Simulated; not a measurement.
**ThPb3: LAPW beside PAW**

The same cell of ThPb3 is computed with all-electron LAPW, frozen-core PAW and all-electron PAW on datasets made for the crystal, to set the results side by side.

Method: DFT PBE, scalar-relativistic.

## 1. Starting point

Symmetry: Pm-3m, No. 221, cubic system. Conventional cell: a = 4.855 Å, b = 4.855 Å, c = 4.855 Å, α = 90.00°, β = 90.00°, γ = 90.00°. Th (site symmetry m-3m) has 12 Pb at 3.43 Å as nearest neighbours. Pb (site symmetry 4/mmm) is surrounded by 4 Th at 3.43 Å and 8 Pb at 3.43 Å.

Coordinates:

```cif
data_structure
_symmetry_space_group_name_H-M 'Pm-3m'
_symmetry_Int_Tables_number 221
_cell_length_a 4.8550
_cell_length_b 4.8550
_cell_length_c 4.8550
_cell_angle_alpha 90.000
_cell_angle_beta 90.000
_cell_angle_gamma 90.000
_cell_volume 114.44
loop_
_atom_site_label
_atom_site_type_symbol
_atom_site_symmetry_multiplicity
_atom_site_Wyckoff_symbol
_atom_site_fract_x
_atom_site_fract_y
_atom_site_fract_z
_atom_site_occupancy
Th1 Th 1 a 0.00000 0.00000 0.00000 1
Pb1 Pb 3 c 0.00000 0.50000 0.50000 1
```

The file gives the conventional cell by its symmetry; the runs use the cell typed in the input.

The structure is an experimental refinement, used without relaxation.

Atoms are numbered in the order of the input: Th1, Pb2, Pb3, Pb4.

## 2. All-electron LAPW

The input, input.yaml:

```yaml
crystal:
  lattice:
    - [4.855, 0.0, 0.0]
    - [0.0, 4.855, 0.0]
    - [0.0, 0.0, 4.855]
  atoms:
    - { symbol: Th, position: [0.0, 0.0, 0.0] }
    - { symbol: Pb, position: [0.0, 0.5, 0.5] }
    - { symbol: Pb, position: [0.5, 0.0, 0.5] }
    - { symbol: Pb, position: [0.5, 0.5, 0.0] }
kpoints:
  mp_grid: { grid: [9, 9, 9] }
  band_path:
    path:
      - [0.0, 0.0, 0.0]
      - [0.0, 0.5, 0.0]
      - [0.5, 0.5, 0.0]
      - [0.0, 0.0, 0.0]
      - [0.5, 0.5, 0.5]
      - [0.0, 0.5, 0.0]
      - [0.5, 0.5, 0.5]
      - [0.5, 0.5, 0.0]
    npoints: 8
scf:
  occupations: { method: fermi_dirac, width: 0.08 }
hamiltonian:
  xc: pbe
  pseudopotentials: { kind: all_electron, lapw: { basis_error: 0.001 } }
output:
  forces: true
  stress: true
  eigenvalues: true
  populations: true
  dos: { projected: true, de: 0.2, e_range: [-14, 8] }
```

What it wrote:

```text
Th: projections on atomic orbitals take those of the free atom 1s2 2s2 2p6 3s2 3p6 3d10 4s2 4p6 4d10 4f14 5s2 5p6 5d10 5f0 6s2 6p6 6d2 7s2, of charge +0.00 (hamiltonian.pseudopotentials.projection_atoms)
Pb: projections on atomic orbitals take those of the free atom 1s2 2s2 2p6 3s2 3p6 3d10 4s2 4p6 4d10 4f14 5s2 5p6 5d10 6s2 6p2, of charge +0.00 (hamiltonian.pseudopotentials.projection_atoms)
LAPW: plane waves up to 6.524 Å⁻¹, error target 1.0e-3 eV per atom; small_component_spin mean_spin; Pb in spheres of 1.717 Å, 36 of its electrons in bands, Dirac shells []; Th in spheres of 1.717 Å, 28 of its electrons in bands, Dirac shells []
Engine: dft
Pseudopotentials: kind: all_electron
Pseudopotential: Th, LAPW, valence charge 28, Koelling and Harmon's equation, gaussian nucleus
Pseudopotential: Pb, LAPW, valence charge 36, Koelling and Harmon's equation, gaussian nucleus
Functional definition: PBE
  parameter kappa = 0.804
  parameter beta = 0.06672455060314922
  exchange = pbe_x(kappa = kappa, mu = beta*pi^2/3)
  correlation = pbe_c(beta = beta)
Crystal: 4 atoms, lattice volume = 114.437 Å³
Basis set: ecut = 162.1460596379484 eV, 515 PW (Γ), exchange–correlation at level 2
Bands: 82, of which v1, the nominal top of the filled ones, is band 68 counted from 1 (67 counted from 0)
Symmetry: 48 space group operations
Space group: Pm-3m (ITA 221), of the structure as read, at distance tolerance 4.9e-5 Å
k-points: 35 of 729
Non-local potential: Th, projectors of the file, none
Non-local potential: Pb, projectors of the file, none
Initial density: superposition of atomic densities (chi_scale 0.1, normalization cell, long waves kept (reshape's long-wave potential 0.00 eV rms))
Initial wavefunctions: plane waves of lowest kinetic energy (no species holds an atomic orbital)
Functional: x = pbe(κ = 0.804, μ = 0.2195149727645171), c = pbe(β = 0.06672455060314922)
iter 1 solved again at ethr=4.09e-4 eV; its pass at ethr=1.00e-1 eV (dr2=5.57e-1 eV) is discarded
SCF iter   1: F=—  HF=-2423503.772405 eV  |F-HF|=—  |Δ(HF+E_count)|=         —  Δρ=1.11e-2  dr2=5.56e-1  ethr=4.09e-4  ⟨swp⟩=2.1  Hψ=17523  notcnv=0
preconditioner: auto → Kerker (q_TF=auto, 2.808 Å⁻¹)  [metal: Δε(μ)=0.061 eV  Ē_g=14.898 eV  σ=0.080 eV  W_gap=0.18  n_scr=32 (ndim 8)  ℏωp=25.0 eV  f_vac=0.002  D(μ)=3.75/eV (n_scr^D=26)]
SCF iter   2: F=—  HF=-2423503.607188 eV  |F-HF|=—  |Δ(HF+E_count)|=   1.65e-1  Δρ=9.21e-3  dr2=2.06e-1  ethr=4.09e-4  ⟨swp⟩=2.0  Hψ=9275  notcnv=0
SCF iter   3: F=—  HF=-2423503.512930 eV  |F-HF|=—  |Δ(HF+E_count)|=   9.43e-2  Δρ=6.36e-3  dr2=9.58e-2  ethr=1.51e-4  ⟨swp⟩=2.0  Hψ=8302  notcnv=0
SCF iter   4: F=—  HF=-2423503.492136 eV  |F-HF|=—  |Δ(HF+E_count)|=         —  Δρ=2.50e-3  dr2=1.92e-2  ethr=7.04e-5  ⟨swp⟩=2.0  Hψ=8686  notcnv=0
the basis was enlarged: its passes take 268.9 KiB over the memory plan, 1 of 1 planned eigensolver slots
SCF iter   5: F=—  HF=-2423503.491093 eV  |F-HF|=—  |Δ(HF+E_count)|=   1.04e-3  Δρ=1.07e-3  dr2=3.42e-3  ethr=1.41e-5  ⟨swp⟩=2.1  Hψ=8684  notcnv=0
SCF iter   6: F=—  HF=-2423503.490168 eV  |F-HF|=—  |Δ(HF+E_count)|=   9.25e-4  Δρ=5.01e-4  dr2=7.86e-4  ethr=2.52e-6  ⟨swp⟩=2.0  Hψ=8823  notcnv=0
iter 7 solved again at ethr=5.38e-8 eV; its pass at ethr=5.78e-7 eV (dr2=7.32e-5 eV) is discarded
SCF iter   7: F=—  HF=-2423503.489945 eV  |F-HF|=—  |Δ(HF+E_count)|=   2.23e-4  Δρ=1.96e-4  dr2=7.32e-5  ethr=5.38e-8  ⟨swp⟩=2.0  Hψ=14706  notcnv=0
SCF iter   8: F=—  HF=-2423503.489958 eV  |F-HF|=—  |Δ(HF+E_count)|=   1.32e-5  Δρ=1.04e-4  dr2=3.71e-5  ethr=5.38e-8  ⟨swp⟩=2.4  Hψ=8838  notcnv=0
SCF iter   9: F=—  HF=-2423503.489950 eV  |F-HF|=—  |Δ(HF+E_count)|=   8.65e-6  Δρ=5.44e-5  dr2=1.43e-5  ethr=2.73e-8  ⟨swp⟩=2.4  Hψ=8837  notcnv=0
SCF iter  10: F=—  HF=-2423503.489947 eV  |F-HF|=—  |Δ(HF+E_count)|=   2.21e-6  Δρ=3.18e-5  dr2=4.48e-6  ethr=1.05e-8  ⟨swp⟩=2.0  Hψ=8823  notcnv=0
SCF iter  11: F=—  HF=-2423503.489947 eV  |F-HF|=—  |Δ(HF+E_count)|=   6.55e-7  Δρ=9.89e-6  dr2=1.32e-7  ethr=3.29e-9  ⟨swp⟩=2.0  Hψ=8823  notcnv=0
SCF iter  12: F=—  HF=-2423503.489947 eV  |F-HF|=—  |Δ(HF+E_count)|=   4.84e-8  Δρ=3.89e-6  dr2=2.87e-8  ethr=9.69e-11  ⟨swp⟩=3.0  Hψ=9025  notcnv=0
SCF iter  13: F=-2423503.489947 eV  HF=-2423503.489947 eV  |F-HF|=4.66e-9  |Δ(HF+E_count)|=   3.21e-8  Δρ=1.26e-6  dr2=4.68e-9  ethr=2.11e-11  ⟨swp⟩=3.0  Hψ=8907  notcnv=0
SCF 1 converged in 13 iterations: F = -2423503.489947 eV  dr2 = 4.68e-9
NSCF: frozen V_eff on 57 k-points
SCF converged after 13 iterations
Free energy (F): -2423503.489947 eV
Harris-Foulkes:  -2423503.489947 eV  (|F-HF|=4.66e-9)
Internal energy: -2423503.416973 eV  (E = F + TS)
E sigma→0 (E₀):  -2423503.453460 eV
Entropy (-TS):   -0.072973 eV (-18.243 meV/atom)
Fermi energy:    18.777354 eV
--- Per-component energies (eV) ---
  E_band       = -7861.826635
  E_kinetic    = 2823799.967612
  E_xc         = -44183.206503
  E_electrostatic = -5203120.178082  (all electrons and nuclei)
  E_smearing   = -0.072973  (= −TS)
  E_closure    = 0.000000  (closes the sum)
  E_atoms      = -2423484.712698  (free atoms, spherical and without spin; not in F)
  Σ components = -2423503.489947   (vs F -2423503.489947, Δ=0.00e0)
  Basis errors (estimates in eV, not in F): energy 2.2e-4 per atom: plane waves 1.8e-4 (9.2e-5 summed), levels above the bands 1.9e-26, relativity 4.0e-8, radial functions 4.1e-5, core shells 1.3e-6; eigenvalues (radial functions only) 1.6e-6; not estimated: angular momenta, meshes, grids; target (lapw.basis_error) 1.0e-3; muffin-tin radii Pb 1.717 Å, Th 1.717 Å
--- Forces (eV/Å), atoms counted from 1 ---
  atom   1  Th     0.00000000    -0.00000000     0.00000000
  atom   2  Pb    -0.00000000     0.00000000     0.00000000
  atom   3  Pb    -0.00000000     0.00000000     0.00000000
  atom   4  Pb    -0.00000000     0.00000000     0.00000000
  max |Σ_I F_I| component: 1.17e-30 eV/Å
--- Stress (GPa, compression-positive) ---
        2.723454       0.000000       0.000000
        0.000000       2.723454       0.000000
        0.000000       0.000000       2.723454
  P = ⅓ Tr σ = 2.7235 GPa (27.235 kbar)
--- Band table (eV; the first three rows and the last of 35) ---
  k-point 0: bands = ["-165.2081", "-165.2081", "-165.2081", "-120.7272", "-120.7271", "-120.7271", "-109.7682", "-109.7682", "-109.7682", "-109.7628", "-109.7628", "-109.7628", "-109.7628", "-109.7628", "-109.7628", "-109.7496", "-109.7495", "-109.7495", "-109.7460", "-109.7460", "-109.7460", "-109.7277", "-109.7277", "-109.7277", "-109.7277", "-109.7277", "-109.7277", "-65.8241", "-65.8241", "-65.8139", "-65.8139", "-65.8139", "-62.5992", "-62.5992", "-62.5992", "-62.5426", "-62.5426", "-62.5426", "-62.5423", "-62.5423", "-62.5423", "-21.3475", "0.6858", "0.6858", "0.6858", "1.6597", "1.6597", "1.6597", "1.6676", "1.8430", "1.8430", "1.9338", "1.9338", "1.9338", "1.9933", "1.9933", "2.1579", "2.1605", "2.1605", "2.1605", "7.2749", "11.8395", "11.8395", "16.1929", "16.1929", "16.1929", "18.9855", "18.9855", "18.9855", "20.0461", "20.0461", "20.1388", "20.1388", "20.1388", "20.3623", "20.6921", "20.8134", "20.8134", "20.8134", "22.6189", "22.6189", "22.6189"]
  k-point 1: bands = ["-165.2081", "-165.2081", "-165.2081", "-120.7272", "-120.7271", "-120.7271", "-109.7682", "-109.7682", "-109.7682", "-109.7628", "-109.7628", "-109.7628", "-109.7628", "-109.7628", "-109.7628", "-109.7496", "-109.7495", "-109.7495", "-109.7460", "-109.7460", "-109.7460", "-109.7277", "-109.7277", "-109.7277", "-109.7277", "-109.7277", "-109.7277", "-65.8241", "-65.8241", "-65.8139", "-65.8139", "-65.8139", "-62.5992", "-62.5992", "-62.5992", "-62.5426", "-62.5426", "-62.5426", "-62.5423", "-62.5423", "-62.5423", "-21.3474", "0.6540", "0.6703", "0.6703", "1.6624", "1.6779", "1.6779", "1.6845", "1.8507", "1.8522", "1.9311", "1.9497", "1.9497", "1.9885", "1.9935", "2.1454", "2.1454", "2.1506", "2.1605", "7.3780", "11.6144", "11.8720", "16.1885", "16.1885", "16.3219", "18.4474", "18.7910", "18.7910", "20.1081", "20.1433", "20.2867", "20.2867", "20.3528", "20.3588", "20.7567", "20.8651", "20.8651", "21.0695", "22.8117", "22.8117", "23.0002"]
  k-point 2: bands = ["-165.2081", "-165.2081", "-165.2081", "-120.7272", "-120.7271", "-120.7271", "-109.7682", "-109.7682", "-109.7682", "-109.7628", "-109.7628", "-109.7628", "-109.7628", "-109.7628", "-109.7628", "-109.7496", "-109.7495", "-109.7495", "-109.7460", "-109.7460", "-109.7460", "-109.7277", "-109.7277", "-109.7277", "-109.7277", "-109.7277", "-109.7277", "-65.8241", "-65.8241", "-65.8139", "-65.8139", "-65.8139", "-62.5992", "-62.5992", "-62.5992", "-62.5426", "-62.5425", "-62.5425", "-62.5424", "-62.5424", "-62.5423", "-21.3469", "0.5783", "0.6333", "0.6333", "1.6694", "1.7267", "1.7267", "1.7271", "1.8693", "1.8776", "1.9240", "1.9730", "1.9902", "1.9902", "1.9938", "2.1023", "2.1023", "2.1298", "2.1605", "7.6766", "11.0415", "11.9596", "16.1561", "16.1561", "16.6940", "17.6319", "18.5365", "18.5365", "20.1537", "20.1553", "20.3490", "20.4424", "20.4424", "20.6184", "20.7982", "20.9914", "20.9914", "21.8876", "22.3500", "22.7557", "22.7557"]
  k-point 34: bands = ["-165.2081", "-165.2081", "-165.2081", "-120.7271", "-120.7271", "-120.7271", "-109.7682", "-109.7682", "-109.7682", "-109.7628", "-109.7628", "-109.7628", "-109.7628", "-109.7628", "-109.7628", "-109.7495", "-109.7495", "-109.7495", "-109.7460", "-109.7460", "-109.7460", "-109.7277", "-109.7277", "-109.7277", "-109.7277", "-109.7277", "-109.7277", "-65.8241", "-65.8241", "-65.8140", "-65.8140", "-65.8140", "-62.6015", "-62.5980", "-62.5980", "-62.5437", "-62.5437", "-62.5437", "-62.5413", "-62.5413", "-62.5413", "-21.3438", "0.5876", "0.6045", "0.6045", "1.7606", "1.7709", "1.7709", "1.8017", "1.8245", "1.8245", "1.8338", "1.9489", "1.9520", "1.9520", "1.9822", "1.9822", "2.1347", "2.1347", "2.1436", "10.1157", "10.2852", "10.2852", "14.3453", "15.9002", "16.0810", "16.0810", "20.0696", "20.0696", "20.0837", "20.3284", "20.3284", "20.3322", "20.5042", "20.6155", "21.3138", "21.3138", "21.8469", "21.8469", "22.0685", "24.3977", "24.3977"]
--- Löwdin populations: 4 sites ---
  site symbol       q [e]
     0     Th     89.7852
     1     Pb     82.0477
     2     Pb     82.0477
     3     Pb     82.0477
  spilling = 0.000214 (of n_electrons = 336.000000)
```

Run time: 1.8 min. Hardware: 1 thread, shared host.

In short: pressure 2.72 GPa; no gap.

Levels at the path's labelled points, in eV from the Fermi level:

| point | band 65 | band 66 | band 67 | band 68 | band 69 | band 70 | band 71 |
| --- | --- | --- | --- | --- | --- | --- | --- |
| Γ | -2.58 | -2.58 | 0.21 | 0.21 | 0.21 | 1.27 | 1.27 |
| X | -2.77 | -2.23 | -0.74 | -0.27 | -0.27 | 0.56 | 1.41 |
| M | -1.74 | -1.74 | -1.11 | -0.08 | 0.01 | 0.01 | 1.52 |
| Γ | -2.58 | -2.58 | 0.21 | 0.21 | 0.21 | 1.27 | 1.27 |
| R | -2.71 | -2.71 | -2.71 | 1.33 | 1.33 | 1.33 | 1.46 |
| X | -2.77 | -2.23 | -0.74 | -0.27 | -0.27 | 0.56 | 1.41 |
| R | -2.71 | -2.71 | -2.71 | 1.33 | 1.33 | 1.33 | 1.46 |
| M | -1.74 | -1.74 | -1.11 | -0.08 | 0.01 | 0.01 | 1.52 |

States per cell in windows of 1 eV (zero at the Fermi level; grid of 0.20 eV, so sharp peaks spill over the borders):

| from | to | total | Th 5f | Pb 6p | Th 6d | Pb 6s |
| --- | --- | --- | --- | --- | --- | --- |
| -10 | -9 | 1.19 | 0.00 | 0.25 | 0.10 | 0.77 |
| -9 | -8 | 2.10 | 0.01 | 0.29 | 0.19 | 1.51 |
| -8 | -7 | 1.65 | 0.02 | 0.16 | 0.17 | 1.27 |
| -7 | -6 | 0.35 | 0.01 | 0.01 | 0.03 | 0.30 |
| -6 | -5 | 0.00 | 0.00 | 0.00 | 0.00 | 0.00 |
| -5 | -4 | 0.12 | 0.00 | 0.09 | 0.01 | 0.00 |
| -4 | -3 | 1.62 | 0.03 | 1.14 | 0.19 | 0.09 |
| -3 | -2 | 3.11 | 0.05 | 2.10 | 0.75 | 0.09 |
| -2 | -1 | 2.93 | 0.13 | 1.69 | 0.78 | 0.22 |
| -1 | 0 | 1.85 | 0.31 | 0.94 | 0.42 | 0.12 |
| 0 | 1 | 3.06 | 0.94 | 1.22 | 0.61 | 0.18 |
| 1 | 2 | 10.67 | 8.00 | 0.69 | 1.49 | 0.17 |
| 2 | 3 | 7.77 | 3.70 | 1.06 | 2.18 | 0.42 |
| 3 | 4 | 2.89 | 0.27 | 1.26 | 0.82 | 0.17 |
| 4 | 5 | 2.64 | 0.19 | 1.61 | 0.32 | 0.05 |

[end of part 1 of 2]
